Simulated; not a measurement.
# ZnS: from the listed structure to its properties, part 2 of 3

The task, for ZnS: relax cell and atoms, see whether it has a gap, which orbitals make up the states near it and how charge is shared and compare with the cell as listed.

DFT PBE, scalar-relativistic, plane waves, PAW. Earlier steps stand in the parts before.

**3. Full relaxation**

The input, input.yaml:

```yaml
crystal:
  lattice:
    - [1.915, 1.1056257655, 15.6266633333]
    - [-1.915, 1.1056257655, 15.6266633333]
    - [0.0, -2.211251531, 15.6266633333]
  atoms:
    - { symbol: Zn, position: [0.0, 0.0, 0.0] }
    - { symbol: Zn, position: [0.7333366667, 0.7333366667, 0.7333366667] }
    - { symbol: Zn, position: [0.4666633333, 0.4666633333, 0.4666633333] }
    - { symbol: Zn, position: [0.8666666667, 0.8666666667, 0.8666666667] }
    - { symbol: Zn, position: [0.6000033333, 0.6000033333, 0.6000033333] }
    - { symbol: S, position: [0.05, 0.05, 0.05] }
    - { symbol: S, position: [0.7833366667, 0.7833366667, 0.7833366667] }
    - { symbol: S, position: [0.5166633333, 0.5166633333, 0.5166633333] }
    - { symbol: S, position: [0.9166666667, 0.9166666667, 0.9166666667] }
    - { symbol: S, position: [0.6500033333, 0.6500033333, 0.6500033333] }
basis:
  ecutwfc: 420
kpoints:
  mp_grid: { grid: [12, 12, 12] }
hamiltonian:
  xc: pbe
scf:
  occupations: { method: gaussian, width: 0.02 }
output:
  forces: true
  stress: true
  eigenvalues: true
relax:
  adjacent_minimum: "off"
  f_tol: 0.005
  max_steps: 80
  cell: { stress_tol: 0.05 }
```

Command:

```bash
$ dft run input.yaml --threads 2 --pin off --max-ram 5120MiB --backend cpu --events-out ev --progress --plain --runs-dir out
```

Log:

```text
Warning: RAYON_NUM_THREADS=2 ignored (pool sized by the plan → 2); use --threads N
basis.fft_grid_basis auto: the FFT boxes are laid along the combinations [[1, 0, -1], [0, 1, -1], [0, 0, 1]] of the cell's own vectors, 3.830, 3.830 and 15.782 Å long. The dense box has 27×27×108 points. Along the cell's own vectors, as sized, it would have 108×108×108, 16.00 times as many. Of the 6 symmetry operations that the crystal satisfies within crystal.symmetry.tolerance (time reversal apart; of a slab, those that keep its plane) the dense box along the cell's own vectors carries 6, and the one as laid loses 4 of those. basis.fft_grid_basis: typed keeps the cell's own vectors: state it where this run's energies or levels are differenced outside the engine with another run's, or held beside a run that keeps those vectors.
Engine: dft, x86_64-unknown-linux-gnu
Pseudopotentials: kind: paw
Pseudopotential: Zn, paw, valence charge 12, recommended cutoff 420 eV (normal), Zn.paw
Pseudopotential: S, paw, valence charge 6, recommended cutoff 420 eV (normal), S.paw
Functional definition: PBE
  parameter kappa = 0.804
  parameter beta = 0.06672455060314922
  exchange = pbe_x(kappa = kappa, mu = beta*pi^2/3)
  correlation = pbe_c(beta = beta)
Crystal: 10 atoms, lattice volume = 198.516 Å³
Basis set: ecut = 420 eV, 3875 PW (Γ), FFT grids on a1−a3, a2−a3, a3, exchange–correlation on 54×54×216 points (8 copies of the dense FFT grid, shifted against one another)
Bands: 55, of which v1, the nominal top of the filled ones, is band 45 counted from 1 (44 counted from 0)
Symmetry: 6 space group operations
Space group: R3m (ITA 160), of the structure as read, at distance tolerance 5.8e-5 Å
k-points: 189 of 1728 (time reversal used)
Non-local potential: Zn, projectors of the file, l = 0: 2, l = 1: 2, l = 2: 3, l = 3: 1
Non-local potential: S, projectors of the file, l = 0: 2, l = 1: 2, l = 2: 2
PAW form: soft (Blöchl's): semilocal exchange-correlation on the pseudo side does not see the compensation charge
PAW one-centre angular grid: Zn, 590 points (default); XC on 64 Gauss nodes
PAW one-centre angular grid: S, 110 points (default); XC on 64 Gauss nodes
Initial density: superposition of atomic densities (neutral atoms: chi_scale 0, normalization atom), corrected by the library's trained network
Initial wavefunctions: pseudopotential atomic-orbital guess
Functional: x = pbe(κ = 0.804, μ = 0.2195149727645171), c = pbe(β = 0.06672455060314922)
SCF iter   1: F=—  HF=-21113.635336 eV  |F-HF|=—  |Δ(HF+E_count)|=         —  Δρ=5.74e-4  dr2=1.23e-3  ethr=1.77e-3  ⟨swp⟩=9.8  Hψ=46836  notcnv=0  defer=14
preconditioner: auto → Resta (q_TF=auto, 2.391 Å⁻¹)  ε∞=6.6  [insulator: Δε(μ)=2.141 eV  Ē_g=10.606 eV  σ=0.020 eV  W_gap=1.00  n_scr=52 (ndim 8)  ℏωp=25.0 eV  f_vac=0.038  D(μ)=0.00/eV (n_scr^D=0)  ε∞_Penn≈6.6]
SCF iter   2: F=—  HF=-21113.636735 eV  |F-HF|=—  |Δ(HF+E_count)|=   1.40e-3  Δρ=4.55e-4  dr2=4.70e-4  ethr=1.36e-6  ⟨swp⟩=3.1  Hψ=25245  notcnv=0  defer=506
SCF iter   3: F=—  HF=-21113.636972 eV  |F-HF|=—  |Δ(HF+E_count)|=   2.36e-4  Δρ=3.52e-4  dr2=1.36e-4  ethr=5.22e-7  ⟨swp⟩=2.0  Hψ=17298  notcnv=0  defer=506
SCF iter   4: F=—  HF=-21113.636884 eV  |F-HF|=—  |Δ(HF+E_count)|=   8.72e-5  Δρ=7.70e-5  dr2=1.21e-5  ethr=1.51e-7  ⟨swp⟩=2.0  Hψ=17251  notcnv=0  defer=506
SCF iter   5: F=—  HF=-21113.636970 eV  |F-HF|=—  |Δ(HF+E_count)|=   8.56e-5  Δρ=3.15e-5  dr2=3.39e-6  ethr=1.34e-8  ⟨swp⟩=2.0  Hψ=12602  notcnv=0  defer=506
SCF iter   6: F=—  HF=-21113.636971 eV  |F-HF|=—  |Δ(HF+E_count)|=   1.32e-6  Δρ=1.18e-5  dr2=4.28e-7  ethr=3.76e-9  ⟨swp⟩=2.3  Hψ=14310  notcnv=0  defer=506
SCF iter   7: F=-21113.636971 eV  HF=-21113.636971 eV  |F-HF|=6.08e-8  |Δ(HF+E_count)|=   1.87e-7  Δρ=6.20e-6  dr2=5.50e-8  ethr=1.11e-10  ⟨swp⟩=9.6  Hψ=45966  notcnv=0
SCF 1 converged in 7 iterations: F = -21113.636971 eV  dr2 = 5.50e-8
relax step   1: F+E_penalty+E_count = -21113.63697141 eV  Δ(F+E_penalty+E_count) = +0.000e0 eV  max|allowed force component| = 3.597e-2 eV/Å  Δτ_max = 0.0000 Å  P = +1.182 GPa  Ω = 198.516 Å³  (7 SCF iters, dr2 threshold 1.00e-7 eV, accepted)
Crystal: 10 atoms, lattice volume = 200.471 Å³
Basis set: ecut = 420 eV, 3893 PW (Γ), FFT grids on a1−a3, a2−a3, a3, exchange–correlation on 54×54×216 points (8 copies of the dense FFT grid, shifted against one another)
Initial density: handed on by an earlier stage of this run
Initial wavefunctions: those handed on with the density
iter 1 solved again at ethr=6.89e-7 eV; its pass at ethr=3.10e-3 eV (dr2=6.20e-4 eV) is discarded
SCF iter   1: F=—  HF=-21113.647058 eV  |F-HF|=—  |Δ(HF+E_count)|=         —  Δρ=5.21e-4  dr2=4.51e-4  ethr=6.89e-7  ⟨swp⟩=3.3  Hψ=54747  notcnv=0  defer=2
preconditioner: auto → Resta (q_TF=auto, 2.387 Å⁻¹)  ε∞=6.6  [insulator: Δε(μ)=2.093 eV  Ē_g=10.560 eV  σ=0.020 eV  W_gap=1.00  n_scr=52 (ndim 8)  ℏωp=24.9 eV  f_vac=0.040  D(μ)=0.00/eV (n_scr^D=0)  ε∞_Penn≈6.6]
SCF iter   2: F=—  HF=-21113.646983 eV  |F-HF|=—  |Δ(HF+E_count)|=   7.41e-5  Δρ=2.64e-4  dr2=1.46e-4  ethr=5.02e-7  ⟨swp⟩=2.0  Hψ=17693  notcnv=0
SCF iter   3: F=—  HF=-21113.646990 eV  |F-HF|=—  |Δ(HF+E_count)|=   6.87e-6  Δρ=1.90e-4  dr2=4.12e-5  ethr=1.63e-7  ⟨swp⟩=2.0  Hψ=17870  notcnv=0
SCF iter   4: F=—  HF=-21113.646974 eV  |F-HF|=—  |Δ(HF+E_count)|=   1.58e-5  Δρ=4.32e-5  dr2=5.37e-6  ethr=4.57e-8  ⟨swp⟩=2.0  Hψ=17950  notcnv=0
SCF iter   5: F=-21113.646979 eV  HF=-21113.646979 eV  |F-HF|=7.19e-7  |Δ(HF+E_count)|=   4.24e-6  Δρ=1.32e-5  dr2=4.52e-7  ethr=1.11e-9  ⟨swp⟩=3.8  Hψ=42783  notcnv=0
SCF 2 converged in 5 iterations: F = -21113.646979 eV  dr2 = 4.52e-7
relax step   2: F+E_penalty+E_count = -21113.64697943 eV  Δ(F+E_penalty+E_count) = -1.001e-2 eV  max|allowed force component| = 1.415e-2 eV/Å  Δτ_max = 0.0047 Å  P = +0.462 GPa  Ω = 200.471 Å³  energy of the carried Pulay correction = -7.990e-4 eV  (5 SCF iters, dr2 threshold 1.00e-6 eV, accepted)
Crystal: 10 atoms, lattice volume = 201.742 Å³
Basis set: ecut = 420 eV, 3917 PW (Γ), FFT grids on a1−a3, a2−a3, a3, exchange–correlation on 54×54×216 points (8 copies of the dense FFT grid, shifted against one another)
iter 1 solved again at ethr=2.76e-7 eV; its pass at ethr=3.10e-3 eV (dr2=2.49e-4 eV) is discarded
SCF iter   1: F=—  HF=-21113.648406 eV  |F-HF|=—  |Δ(HF+E_count)|=         —  Δρ=3.08e-4  dr2=1.77e-4  ethr=2.76e-7  ⟨swp⟩=3.0  Hψ=46414  notcnv=0
preconditioner: auto → Resta (q_TF=auto, 2.385 Å⁻¹)  ε∞=6.5  [insulator: Δε(μ)=2.066 eV  Ē_g=10.531 eV  σ=0.020 eV  W_gap=1.00  n_scr=52 (ndim 8)  ℏωp=24.8 eV  f_vac=0.040  D(μ)=0.00/eV (n_scr^D=0)  ε∞_Penn≈6.5]
SCF iter   2: F=—  HF=-21113.648374 eV  |F-HF|=—  |Δ(HF+E_count)|=   3.17e-5  Δρ=1.58e-4  dr2=5.83e-5  ethr=1.97e-7  ⟨swp⟩=2.0  Hψ=17010  notcnv=0
SCF iter   3: F=—  HF=-21113.648379 eV  |F-HF|=—  |Δ(HF+E_count)|=   5.18e-6  Δρ=1.01e-4  dr2=1.24e-5  ethr=6.47e-8  ⟨swp⟩=2.0  Hψ=17840  notcnv=0
SCF iter   4: F=—  HF=-21113.648376 eV  |F-HF|=—  |Δ(HF+E_count)|=   2.79e-6  Δρ=2.97e-5  dr2=2.42e-6  ethr=1.37e-8  ⟨swp⟩=2.0  Hψ=17955  notcnv=0
SCF iter   5: F=-21113.648379 eV  HF=-21113.648378 eV  |F-HF|=4.01e-7  |Δ(HF+E_count)|=   1.87e-6  Δρ=8.83e-6  dr2=2.19e-7  ethr=7.43e-10  ⟨swp⟩=5.9  Hψ=44103  notcnv=0
SCF 3 converged in 5 iterations: F = -21113.648379 eV  dr2 = 2.19e-7
relax step   3: F+E_penalty+E_count = -21113.64837867 eV  Δ(F+E_penalty+E_count) = -1.399e-3 eV  max|allowed force component| = 1.064e-2 eV/Å  Δτ_max = 0.0023 Å  P = +0.019 GPa  Ω = 201.742 Å³  energy of the carried Pulay correction = -1.314e-3 eV  (5 SCF iters, dr2 threshold 6.68e-7 eV, accepted)
Crystal: 10 atoms, lattice volume = 201.807 Å³
iter 1 solved again at ethr=1.30e-8 eV; its pass at ethr=3.10e-3 eV (dr2=1.17e-5 eV) is discarded
SCF iter   1: F=—  HF=-21113.648312 eV  |F-HF|=—  |Δ(HF+E_count)|=         —  Δρ=8.30e-5  dr2=1.27e-5  ethr=1.30e-8  ⟨swp⟩=2.8  Hψ=46938  notcnv=0
preconditioner: auto → Resta (q_TF=auto, 2.385 Å⁻¹)  ε∞=6.5  [insulator: Δε(μ)=2.065 eV  Ē_g=10.529 eV  σ=0.020 eV  W_gap=1.00  n_scr=52 (ndim 8)  ℏωp=24.8 eV  f_vac=0.040  D(μ)=0.00/eV (n_scr^D=0)  ε∞_Penn≈6.5]
SCF iter   2: F=—  HF=-21113.648305 eV  |F-HF|=—  |Δ(HF+E_count)|=   6.92e-6  Δρ=4.18e-5  dr2=3.51e-6  ethr=1.30e-8  ⟨swp⟩=2.0  Hψ=17956  notcnv=0
SCF iter   3: F=—  HF=-21113.648387 eV  |F-HF|=—  |Δ(HF+E_count)|=   8.22e-5  Δρ=9.26e-6  dr2=2.08e-7  ethr=3.90e-9  ⟨swp⟩=2.0  Hψ=17919  notcnv=0
SCF iter   4: F=—  HF=-21113.648387 eV  |F-HF|=—  |Δ(HF+E_count)|=   1.51e-7  Δρ=1.08e-5  dr2=1.52e-7  ethr=2.32e-10  ⟨swp⟩=2.0  Hψ=17955  notcnv=0
SCF iter   5: F=-21113.648387 eV  HF=-21113.648387 eV  |F-HF|=4.71e-9  |Δ(HF+E_count)|=   7.70e-8  Δρ=1.53e-6  dr2=6.73e-9  ethr=7.86e-12  ⟨swp⟩=3.5  Hψ=47203  notcnv=0
SCF 4 converged in 5 iterations: F = -21113.648387 eV  dr2 = 6.73e-9
relax step   4: F+E_penalty+E_count = -21113.64838722 eV  Δ(F+E_penalty+E_count) = -8.548e-6 eV  max|allowed force component| = 3.392e-3 eV/Å  Δτ_max = 0.0009 Å  P = -0.003 GPa  Ω = 201.807 Å³  energy of the carried Pulay correction = -1.341e-3 eV  (5 SCF iters, dr2 threshold 7.07e-9 eV, accepted)
Initial wavefunctions: pseudopotential atomic-orbital guess (no wavefunctions were taken with the density)
iter 1 solved again at ethr=1.46e-7 eV; its pass at ethr=3.10e-3 eV (dr2=1.31e-4 eV) is discarded
SCF iter   1: F=—  HF=-21113.647086 eV  |F-HF|=—  |Δ(HF+E_count)|=         —  Δρ=2.24e-4  dr2=2.57e-6  ethr=1.46e-7  ⟨swp⟩=3.1  Hψ=77005  notcnv=0
preconditioner: auto → Resta (q_TF=auto, 2.385 Å⁻¹)  ε∞=6.5  [insulator: Δε(μ)=2.065 eV  Ē_g=10.530 eV  σ=0.020 eV  W_gap=1.00  n_scr=52 (ndim 8)  ℏωp=24.8 eV  f_vac=0.039  D(μ)=0.00/eV (n_scr^D=0)  ε∞_Penn≈6.5]
SCF iter   2: F=—  HF=-21113.649066 eV  |F-HF|=—  |Δ(HF+E_count)|=   1.98e-3  Δρ=1.18e-4  dr2=1.78e-6  ethr=2.86e-9  ⟨swp⟩=2.0  Hψ=18475  notcnv=0
SCF iter   3: F=—  HF=-21113.649658 eV  |F-HF|=—  |Δ(HF+E_count)|=   5.92e-4  Δρ=3.42e-5  dr2=7.43e-8  ethr=1.98e-9  ⟨swp⟩=2.0  Hψ=17670  notcnv=0
SCF iter   4: F=—  HF=-21113.649716 eV  |F-HF|=—  |Δ(HF+E_count)|=   5.81e-5  Δρ=1.73e-6  dr2=3.50e-9  ethr=8.25e-11  ⟨swp⟩=2.0  Hψ=18900  notcnv=0
SCF iter   5: F=—  HF=-21113.649716 eV  |F-HF|=—  |Δ(HF+E_count)|=   9.26e-9  Δρ=1.08e-6  dr2=1.05e-9  ethr=3.89e-12  ⟨swp⟩=2.0  Hψ=17917  notcnv=0
SCF iter   6: F=—  HF=-21113.649716 eV  |F-HF|=—  |Δ(HF+E_count)|=   1.08e-8  Δρ=5.61e-7  dr2=2.94e-10  ethr=1.16e-12  ⟨swp⟩=2.0  Hψ=17769  notcnv=0
SCF iter   7: F=-21113.649716 eV  HF=-21113.649716 eV  |F-HF|=1.46e-11  |Δ(HF+E_count)|=   1.23e-8  Δρ=1.95e-7  dr2=7.56e-11  ethr=1.00e-12  ⟨swp⟩=4.3  Hψ=37307  notcnv=0
SCF 5 converged in 7 iterations: F = -21113.649716 eV  dr2 = 7.56e-11
relax step   5: F+E_penalty+E_count = -21113.64971577 eV  Δ(F+E_penalty+E_count) = -1.329e-3 eV  max|allowed force component| = 3.409e-3 eV/Å  Δτ_max = 0.0000 Å  P = -0.004 GPa  Ω = 201.807 Å³  stress off target by 1.19e-2 GPa  SCF on the basis re-selected at this cell (its energy is not comparable with the rows above)  (7 SCF iters)
basis re-selected at this cell: Δ(F+E_penalty+E_count) = -1.329e-3 eV, ΔP = -0.001 GPa vs the last step (what re-selecting the basis moved, of the pressure what is left beyond the Pulay correction that the steps carried, after the strain that the cell walked since its last selection, with what the two solves' SCF thresholds leave and, on support functions, any second-order correction that the steps lacked; it is no measure of the basis error at this ecutwfc). This SCF's stress stands 1.19e-2 GPa from its target on what of the cell is left free (relax.cell.stress_tol is 5.00e-2 GPa) and its largest allowed force component is 3.41e-3 eV/Å (relax.f_tol is 5.00e-3 eV/Å): within both
SCF converged after 7 iterations
Free energy (F): -21113.649716 eV
Harris-Foulkes:  -21113.649716 eV  (|F-HF|=1.46e-11)
Internal energy: -21113.649716 eV  (E = F + TS)
E sigma→0 (E₀):  -21113.649716 eV
Fermi energy:    6.541466 eV
--- Per-component energies (eV) ---
  E_band       = 6.058844
  E_kinetic    = 1189.044187
  E_local      = -10290.782192  (includes V_loc(G=0)·N_el)
  E_nonlocal   = 3214.797427
  E_hartree    = 4301.524193
  E_xc         = -1170.508805
  E_vxc        = -695.768585  (∫ρ·V_xc dr)
  E_paw        = -12144.051526  (= ΣΔE_a)
  E_vpaw       = -2014.278929  (= ΣTr[D̂ρ^β])
  E_aug_tail   = -0.001761  (compensation charges beyond the density's cutoff)
  E_ewald      = -6213.671239
  E_smearing   = -0.000000  (= −TS)
  E_closure    = -0.000000  (closes the sum)
  Σ components = -21113.649716   (vs F -21113.649716, Δ=0.00e0)
--- Forces (eV/Å), atoms counted from 1 ---
  atom   1  Zn     0.00000000     0.00000000    -0.00169463
  atom   2  Zn     0.00000000    -0.00000000     0.00008960
  atom   3  Zn     0.00000000    -0.00000000    -0.00162368
  atom   4  Zn     0.00000000     0.00000000    -0.00340886
  atom   5  Zn     0.00000000    -0.00000000    -0.00306802
  atom   6  S      0.00000000     0.00000000     0.00065510
  atom   7  S      0.00000000     0.00000000    -0.00021255
  atom   8  S      0.00000000    -0.00000000     0.00329244
  atom   9  S      0.00000000     0.00000000     0.00319190
  atom  10  S      0.00000000    -0.00000000     0.00277955
  max |Σ_I F_I| component: 8.42e-7 eV/Å
--- Stress (GPa, compression-positive) ---
       -0.011884       0.000000       0.000000
        0.000000      -0.011884       0.000000
        0.000000       0.000000       0.011852
  P = ⅓ Tr σ = -0.0040 GPa (-0.040 kbar)
--- Band table (eV; the first three rows and the last of 189) ---
  k-point 0: bands = ["-7.4974", "-7.2244", "-7.2204", "-6.7099", "-6.7036", "-0.7474", "-0.7371", "-0.7371", "-0.7358", "-0.7301", "-0.7112", "-0.7112", "-0.7030", "-0.7030", "-0.6615", "-0.6615", "-0.6560", "-0.6560", "-0.4177", "-0.4138", "-0.3044", "-0.3044", "-0.2877", "-0.2877", "-0.2746", "-0.2746", "-0.2494", "-0.2494", "-0.2400", "-0.2400", "0.9859", "0.9916", "3.3636", "3.3733", "4.7297", "4.7297", "4.7331", "4.7331", "5.1909", "5.1909", "5.1968", "5.1968", "5.4490", "5.5090", "5.5090", "7.5738", "8.6423", "8.7241", "8.8747", "8.9641", "11.8210", "11.8210", "11.8606", "11.8980", "12.0319"]
  k-point 1: bands = ["-7.4519", "-7.1957", "-7.1684", "-6.6894", "-6.6682", "-0.7480", "-0.7425", "-0.7355", "-0.7282", "-0.7279", "-0.7009", "-0.6982", "-0.6924", "-0.6923", "-0.6587", "-0.6517", "-0.6488", "-0.6433", "-0.4376", "-0.4033", "-0.3093", "-0.3057", "-0.2905", "-0.2881", "-0.2742", "-0.2741", "-0.2478", "-0.2384", "-0.2353", "-0.2245", "0.9778", "1.0804", "3.2438", "3.3854", "4.3470", "4.4046", "4.6166", "4.6377", "4.8787", "4.9790", "5.0531", "5.0973", "5.1346", "5.3928", "5.4521", "7.9981", "8.9878", "9.0713", "9.1725", "9.2647", "11.4294", "11.5062", "11.6256", "11.9537", "12.1159"]
  k-point 2: bands = ["-7.3219", "-7.0928", "-7.0431", "-6.6206", "-6.5840", "-0.7590", "-0.7415", "-0.7352", "-0.7094", "-0.7038", "-0.6768", "-0.6729", "-0.6700", "-0.6641", "-0.6404", "-0.6320", "-0.6134", "-0.6081", "-0.4551", "-0.3967", "-0.3190", "-0.3058", "-0.2973", "-0.2871", "-0.2724", "-0.2718", "-0.2434", "-0.2340", "-0.2057", "-0.1822", "1.0422", "1.2275", "2.9341", "3.1675", "3.5618", "3.6970", "4.1740", "4.3484", "4.3816", "4.3945", "4.5787", "4.8808", "4.9411", "5.2198", "5.2934", "8.7067", "9.5329", "9.6042", "9.6858", "9.7734", "11.0170", "11.1983", "11.3635", "11.8345", "12.2569"]
  k-point 188: bands = ["-7.4269", "-7.4213", "-6.9524", "-6.9478", "-6.6071", "-0.7516", "-0.7419", "-0.7355", "-0.7355", "-0.7204", "-0.7204", "-0.6848", "-0.6848", "-0.6790", "-0.6790", "-0.6538", "-0.6492", "-0.6492", "-0.6485", "-0.3033", "-0.3033", "-0.2922", "-0.2922", "-0.2676", "-0.2676", "-0.2550", "-0.2550", "-0.2381", "-0.2381", "-0.0854", "0.3452", "2.0775", "2.0845", "4.6570", "4.6570", "4.6685", "4.6849", "4.9302", "4.9302", "4.9340", "4.9340", "5.4158", "5.4158", "5.4225", "5.4225", "8.1996", "8.2569", "8.5924", "8.8543", "8.9493", "11.7837", "11.8567", "11.8742", "11.8742", "11.9291"]
--- Relaxed structure (4 steps of the walk, 4 accepted, 1 SCFs on fresh bases) ---
  F+E_penalty+E_count = -21113.64971577 eV   max|allowed force component| = 3.409e-3 eV/Å   (the final SCF, on the basis selected at the relaxed cell)
  cell:  # Å, volume = 201.8074 Å³
    - [1.9230467270007063, 1.1102715454980894, 15.753127286449857]
    - [-1.9230467270007063, 1.1102715454980894, 15.753127286449857]
    - [6.766246525169647e-18, -2.2205430909961748, 15.753127286449857]
  atoms:
    - { symbol: Zn, position: [8.642444327043288e-5, 8.642444327043281e-5, 8.642444327043284e-5] }
    - { symbol: Zn, position: [0.7333612722749241, 0.7333612722749241, 0.733361272274924] }
    - { symbol: Zn, position: [0.46663184183771605, 0.46663184183771605, 0.466631841837716] }
    - { symbol: Zn, position: [0.8666829490119178, 0.8666829490119178, 0.8666829490119176] }
    - { symbol: Zn, position: [0.6000490743688004, 0.6000490743688004, 0.6000490743688003] }
    - { symbol: S, position: [0.050049472345214695, 0.050049472345214695, 0.05004947234521469] }
    - { symbol: S, position: [0.7832392029065158, 0.7832392029065158, 0.7832392029065158] }
    - { symbol: S, position: [0.5166006779418966, 0.5166006779418966, 0.5166006779418965] }
    - { symbol: S, position: [0.9166353797453767, 0.9166353797453767, 0.9166353797453765] }
    - { symbol: S, position: [0.6500037051243671, 0.6500037051243671, 0.650003705124367] }
```

Wall time 16 min (2 threads of Intel Xeon at 2.50GHz (Skylake/Cascade Lake), shared host); peak memory 1.6 GiB.

Step by step:

| step | energy from step 1 (eV/cell) | largest force component (eV/Å) | pressure (GPa) | volume (Å³) |
| --- | --- | --- | --- | --- |
| 1 | 0.0000 | 0.0360 | 1.18 | 198.52 |
| 2 | -0.0100 | 0.0142 | 0.46 | 200.47 |
| 3 | -0.0114 | 0.0106 | 0.02 | 201.74 |
| 4 | -0.0114 | 0.0034 | 0.00 | 201.81 |
| 5 | -0.0127 | 0.0034 | 0.00 | 201.81 |

Step 1 is the start. Step 5 repeats the geometry before it on a plane-wave basis chosen anew for that cell, so its energy need not be comparable with the rows above.

Lengths and angles in the start's conventional setting:

|  | before | after | change |
| --- | --- | --- | --- |
| a (Å) | 3.830 | 3.846 | +0.4 % |
| b (Å) | 3.830 | 3.846 | +0.4 % |
| c (Å) | 46.880 | 47.259 | +0.8 % |
| volume (Å³/atom) | 19.85 | 20.18 | +1.7 % |
| shortest distance (Å) | 2.344 | 2.356 | +0.5 % |
| space group (0.01 Å) | R3m | R3m | same |

The run keeps the 6 symmetry operations of the start, so it could not have lowered the symmetry.

(Continued in part 3 of 3.)
